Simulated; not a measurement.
**K: energies, forces and stress near the listed structure**

A set of self-consistent runs on K under moves of single atoms, distortions along a subgroup's directions, to map its energy surface near the listed cell.

Method: DFT PBEsol, scalar-relativistic, plane waves, PAW.

### Step 1. Starting point

It takes space group I4_1/amd (No. 141, tetragonal). Conventional cell: a = 4.416 Å, b = 4.416 Å, c = 16.092 Å, α = 90.00°, β = 90.00°, γ = 90.00°. K (site symmetry -4m2) has 4 K at 4.42 Å as nearest neighbours.

Coordinates:

```xyz
2
Lattice="-2.2081 2.2081 8.0459 2.2081 -2.2081 8.0459 2.2081 2.2081 -8.0459" Properties=species:S:1:pos:R:3 pbc="T T T"
K     2.2081    0.0000    4.0229
K     0.0000    0.0000    8.0459
```

The structure comes from the Materials Project (structure only).

### Step 2. A single atom displaced

What differs from the listed cell: atom 1 (K) moved by 0.15 Å.

input.yaml

```yaml
crystal:
  lattice:
    - [-2.2081090471, 2.2081090471, 8.0458679461]
    - [2.2081090471, -2.2081090471, 8.0458679461]
    - [2.2081090471, 2.2081090471, -8.0458679461]
  atoms:
    - { symbol: K, position: [0.2839657138, 0.75, 0.5339657138] }
    - { symbol: K, position: [0.5, 0.5, 0.0] }
basis:
  ecutwfc: 420
kpoints:
  mp_grid: { grid: [12, 12, 12] }
hamiltonian:
  xc: pbesol
scf:
  occupations: { method: gaussian, width: 0.1 }
output:
  forces: true
  stress: true
  eigenvalues: true
```

On the command line:

```sh
$ dft run input.yaml --threads 1 --pin off --max-ram 1331MiB --backend cpu --events-out ev --progress --plain --runs-dir out
```

The program printed, cut to the lines that bear on the results:

```text
Warning: RAYON_NUM_THREADS=1 ignored (pool sized by the plan → 1); use --threads N
[...]
Pseudopotentials: kind: paw
Pseudopotential: K, paw, valence charge 9, recommended cutoff 420 eV (normal), K.paw
Functional definition: PBEsol
[...]
Crystal: 2 atoms, lattice volume = 156.918 Å³
Basis set: ecut = 420 eV, 3091 PW (Γ), FFT grids on a1+a3, a2+a3, a3, exchange–correlation on 60×60×120 points (8 copies of the dense FFT grid, shifted against one another)
Bands: 13, of which v1, the nominal top of the filled ones, is band 9 counted from 1 (8 counted from 0)
Symmetry: 4 space group operations
Space group: C2/m (ITA 12), of the structure as read, at distance tolerance 5.4e-5 Å
k-points: 476 of 1728
[...]
SCF iter   1: F=—  HF=-3031.926371 eV  |F-HF|=—  |Δ(HF+E_count)|=         —  Δρ=1.14e-3  dr2=1.73e-3  ethr=1.77e-3  ⟨swp⟩=6.2  Hψ=40943  notcnv=0
[...]
SCF iter   6: F=-3031.926047 eV  HF=-3031.926047 eV  |F-HF|=3.74e-9  |Δ(HF+E_count)|=   2.22e-7  Δρ=4.98e-6  dr2=4.85e-8  ethr=5.56e-10  ⟨swp⟩=6.2  Hψ=32308  notcnv=0
[...]
SCF converged after 6 iterations
Free energy (F): -3031.926047 eV
[...]
E sigma→0 (E₀):  -3031.922078 eV
Entropy (-TS):   -0.007938 eV (-3.969 meV/atom)
Fermi energy:    1.483946 eV
[...]
--- Forces (eV/Å), atoms counted from 1 ---
  atom   1  K      0.00000000    -0.00196276     0.00172376
  atom   2  K      0.00000000     0.00196276    -0.00172376
[...]
--- Stress (GPa, compression-positive) ---
       -0.163192       0.000000       0.000000
        0.000000      -0.162874      -0.058911
        0.000000      -0.058911      -0.179554
  P = ⅓ Tr σ = -0.1685 GPa (-1.685 kbar)
--- Band table (eV; the first three rows and the last of 476) ---
  k-point 0: bands = ["-30.6471", "-30.6435", "-14.2243", "-14.1602", "-14.1600", "-14.1569", "-14.1569", "-14.1558", "-0.5965", "1.7010", "1.8840", "4.6153", "4.6184"]
[...]
```

Wall time 50 s (1 thread of an Arm CPU, shared host); peak memory 0.97 GiB.

### Step 3. A distortion that keeps the symmetry

What differs from the listed cell: strain xx, yy, zz, yz, xz, xy = -1.4, -1.4, +0.1, +0.0, +0.0, +0.0 %.

input.yaml

```yaml
crystal:
  lattice:
    - [-2.1764006012, 2.1764006012, 8.0510173016]
    - [2.1764006012, -2.1764006012, 8.0510173016]
    - [2.1764006012, 2.1764006012, -8.0510173016]
  atoms:
    - { symbol: K, position: [0.25, 0.75, 0.5] }
    - { symbol: K, position: [0.5, 0.5, 0.0] }
basis:
  ecutwfc: 420
kpoints:
  mp_grid: { grid: [14, 14, 14] }
hamiltonian:
  xc: pbesol
scf:
  occupations: { method: gaussian, width: 0.1 }
output:
  forces: true
  stress: true
  eigenvalues: true
  populations: true
```

On the command line:

```sh
$ dft run input.yaml --threads 1 --pin off --max-ram 1331MiB --backend cpu --events-out ev --progress --plain --runs-dir out
```

The program printed, cut to the lines that bear on the results:

```text
Warning: RAYON_NUM_THREADS=1 ignored (pool sized by the plan → 1); use --threads N
[...]
[... 3 set-up lines as earlier in the session ...]
[...]
Crystal: 2 atoms, lattice volume = 152.542 Å³
Basis set: ecut = 420 eV, 2987 PW (Γ), FFT grids on a1+a3, a2+a3, a3, exchange–correlation on 60×60×120 points (8 copies of the dense FFT grid, shifted against one another)
Bands: 13, of which v1, the nominal top of the filled ones, is band 9 counted from 1 (8 counted from 0)
Symmetry: 16 space group operations
Space group: I41/amd (ITA 141), of the structure as read, at distance tolerance 5.3e-5 Å
k-points: 244 of 2744
[...]
SCF iter   1: F=—  HF=-3031.929643 eV  |F-HF|=—  |Δ(HF+E_count)|=         —  Δρ=1.11e-3  dr2=1.25e-3  ethr=1.77e-3  ⟨swp⟩=6.2  Hψ=20793  notcnv=0
[...]
SCF iter   6: F=-3031.929178 eV  HF=-3031.929178 eV  |F-HF|=3.42e-9  |Δ(HF+E_count)|=   2.12e-7  Δρ=2.75e-6  dr2=1.89e-8  ethr=5.56e-10  ⟨swp⟩=6.2  Hψ=16974  notcnv=0
[...]
SCF converged after 6 iterations
Free energy (F): -3031.929178 eV
[...]
E sigma→0 (E₀):  -3031.924913 eV
Entropy (-TS):   -0.008529 eV (-4.264 meV/atom)
Fermi energy:    1.596323 eV
[...]
--- Forces (eV/Å), atoms counted from 1 ---
  atom   1  K     -0.00000000     0.00000000     0.00000000
  atom   2  K     -0.00000000     0.00000000     0.00000000
[...]
--- Stress (GPa, compression-positive) ---
       -0.065155       0.000000       0.000000
        0.000000      -0.065155       0.000000
        0.000000      -0.000000      -0.151437
  P = ⅓ Tr σ = -0.0939 GPa (-0.939 kbar)
--- Band table (eV; the first three rows and the last of 244) ---
  k-point 0: bands = ["-30.5257", "-30.5219", "-14.1039", "-14.0357", "-14.0357", "-14.0331", "-14.0324", "-14.0324", "-0.5272", "1.7644", "1.9576", "4.7427", "4.7455"]
[...]
--- Löwdin populations: 2 sites ---
  site symbol       q [e]
     0      K      8.9547
     1      K      8.9547
  spilling = 0.005035 (of n_electrons = 18.000000)
```

Wall time 31 s (1 thread of an Arm CPU, shared host); peak memory 0.63 GiB.

Per atom:

```
atom  Löwdin electrons
  K1              8.95
  K2              8.95
```

### Step 4. A distortion that keeps the symmetry

The change: strain xx, yy, zz, yz, xz, xy = +4.9, +4.9, +1.9, +0.0, +0.0, +0.0 %.

input.yaml, as its differences from that of step 3:

```diff
@@ -2,5 +2,5 @@
   lattice:
-    - [-2.1764006012, 2.1764006012, 8.0510173016]
-    - [2.1764006012, -2.1764006012, 8.0510173016]
-    - [2.1764006012, 2.1764006012, -8.0510173016]
+    - [-2.3165272013, 2.3165272013, 8.1995440239]
+    - [2.3165272013, -2.3165272013, 8.1995440239]
+    - [2.3165272013, 2.3165272013, -8.1995440239]
   atoms:
```

On the command line:

```sh
$ dft run input.yaml --threads 1 --pin off --max-ram 1331MiB --backend cpu --events-out ev --progress --plain --runs-dir out
```

The program printed, cut to the lines that bear on the results:

```text
Warning: RAYON_NUM_THREADS=1 ignored (pool sized by the plan → 1); use --threads N
[...]
[... 3 set-up lines as earlier in the session ...]
[...]
Crystal: 2 atoms, lattice volume = 176.005 Å³
Basis set: ecut = 420 eV, 3443 PW (Γ), FFT grids on a1+a3, a2+a3, a3, exchange–correlation on 64×64×120 points (8 copies of the dense FFT grid, shifted against one another)
Bands: 13, of which v1, the nominal top of the filled ones, is band 9 counted from 1 (8 counted from 0)
[... 1 set-up line as earlier in the session ...]
Space group: I41/amd (ITA 141), of the structure as read, at distance tolerance 5.6e-5 Å
k-points: 244 of 2744
[...]
SCF iter   1: F=—  HF=-3031.890097 eV  |F-HF|=—  |Δ(HF+E_count)|=         —  Δρ=1.11e-3  dr2=2.04e-3  ethr=1.77e-3  ⟨swp⟩=6.2  Hψ=21368  notcnv=0
[...]
SCF iter   6: F=-3031.890121 eV  HF=-3031.890121 eV  |F-HF|=1.02e-8  |Δ(HF+E_count)|=   1.81e-7  Δρ=2.30e-6  dr2=2.28e-8  ethr=5.56e-10  ⟨swp⟩=6.1  Hψ=15234  notcnv=0
[...]
SCF converged after 6 iterations
Free energy (F): -3031.890121 eV
[...]
E sigma→0 (E₀):  -3031.885710 eV
Entropy (-TS):   -0.008822 eV (-4.411 meV/atom)
Fermi energy:    1.072583 eV
[...]
--- Forces (eV/Å), atoms counted from 1 ---
  atom   1  K      0.00000000     0.00000000     0.00000000
  atom   2  K     -0.00000000     0.00000000    -0.00000000
[...]
--- Stress (GPa, compression-positive) ---
       -0.423453       0.000000      -0.000000
        0.000000      -0.423453       0.000000
       -0.000000       0.000000      -0.340268
  P = ⅓ Tr σ = -0.3957 GPa (-3.957 kbar)
--- Band table (eV; the first three rows and the last of 244) ---
  k-point 0: bands = ["-31.1198", "-31.1174", "-14.6841", "-14.6404", "-14.6404", "-14.6374", "-14.6374", "-14.6338", "-0.8504", "1.3691", "1.5285", "4.1458", "4.1492"]
[...]
--- Löwdin populations: 2 sites ---
  site symbol       q [e]
     0      K      8.9514
     1      K      8.9514
  spilling = 0.005398 (of n_electrons = 18.000000)
```

Run time: 36 s. Hardware: 1 thread of an Arm CPU, shared host; peak memory 0.69 GiB.

Per atom:

| atom | Löwdin electrons |
| --- | --- |
| K1 | 8.95 |
| K2 | 8.95 |

### Step 5. A single atom displaced

What differs from the listed cell: atom 2 (K) moved by 0.09 Å.

input.yaml

```yaml
crystal:
  lattice:
    - [-2.2081090471, 2.2081090471, 8.0458679461]
    - [2.2081090471, -2.2081090471, 8.0458679461]
    - [2.2081090471, 2.2081090471, -8.0458679461]
  atoms:
    - { symbol: K, position: [0.25, 0.75, 0.5] }
    - { symbol: K, position: [0.4806915913, 0.4933947683, -0.0191747776] }
basis:
  ecutwfc: 420
kpoints:
  mp_grid: { grid: [12, 12, 12] }
hamiltonian:
  xc: pbesol
scf:
  occupations: { method: gaussian, width: 0.1 }
output:
  forces: true
  stress: true
  eigenvalues: true
```

On the command line:

```sh
$ dft run input.yaml --threads 1 --pin off --max-ram 1331MiB --backend cpu --events-out ev --progress --plain --runs-dir out
```

The program printed, cut to the lines that bear on the results:

```text
Warning: RAYON_NUM_THREADS=1 ignored (pool sized by the plan → 1); use --threads N
[...]
[... 3 set-up lines as earlier in the session ...]
[...]
Crystal: 2 atoms, lattice volume = 156.918 Å³
Basis set: ecut = 420 eV, 3091 PW (Γ), FFT grids on a1+a3, a2+a3, a3, exchange–correlation on 60×60×120 points (8 copies of the dense FFT grid, shifted against one another)
Bands: 13, of which v1, the nominal top of the filled ones, is band 9 counted from 1 (8 counted from 0)
Symmetry: 2 space group operations
Space group: P-1 (ITA 2), of the structure as read, at distance tolerance 5.4e-5 Å
k-points: 868 of 1728
[...]
SCF iter   1: F=—  HF=-3031.925906 eV  |F-HF|=—  |Δ(HF+E_count)|=         —  Δρ=1.13e-3  dr2=1.72e-3  ethr=1.77e-3  ⟨swp⟩=6.2  Hψ=74975  notcnv=0
[...]
SCF iter   6: F=-3031.925639 eV  HF=-3031.925639 eV  |F-HF|=9.96e-11  |Δ(HF+E_count)|=   2.19e-7  Δρ=3.19e-6  dr2=2.95e-8  ethr=5.56e-10  ⟨swp⟩=6.2  Hψ=58713  notcnv=0
[...]
SCF converged after 6 iterations
Free energy (F): -3031.925639 eV
[...]
E sigma→0 (E₀):  -3031.921677 eV
Entropy (-TS):   -0.007925 eV (-3.962 meV/atom)
Fermi energy:    1.484030 eV
[...]
--- Forces (eV/Å), atoms counted from 1 ---
  atom   1  K     -0.00030664    -0.00034360    -0.01963773
  atom   2  K      0.00030664     0.00034360     0.01963773
[...]
--- Stress (GPa, compression-positive) ---
       -0.144080      -0.000071       0.005750
       -0.000071      -0.179726      -0.027476
        0.005750      -0.027476      -0.177449
  P = ⅓ Tr σ = -0.1671 GPa (-1.671 kbar)
--- Band table (eV; the first three rows and the last of 868) ---
  k-point 0: bands = ["-30.6471", "-30.6435", "-14.2241", "-14.1613", "-14.1591", "-14.1571", "-14.1564", "-14.1558", "-0.5966", "1.7009", "1.8843", "4.6164", "4.6186"]
[...]
```

Wall time 92 s (1 thread of an Arm CPU, shared host); peak memory 1.1 GiB.

### Step 6. Results

| step | case | energy (meV/atom) | pressure (GPa) | largest force (eV/Å) | gap on the mesh (eV) |
| --- | --- | --- | --- | --- | --- |
| 2 | a single atom displaced | +0.0 | -0.2 | 0.00 | 0.00 |
| 3 | a distortion that keeps the symmetry | -1.4* | -0.1 | 0.00 | 0.00 |
| 4 | a distortion that keeps the symmetry | +18.2* | -0.4 | 0.00 | 0.00 |
| 5 | a single atom displaced | +0.2 | -0.2 | 0.02 | 0.00 |

Energies are counted from step 2, with the smearing taken to zero; a star marks another k mesh, which blurs the difference by a few meV. A gap of 0.00 means a metal on the mesh.

**Reading.** In these cells pressure follows the volume: -0.1 GPa in the smallest cell, -0.4 GPa in the largest. The distorted cells of the listed formula and level are metallic on the mesh.
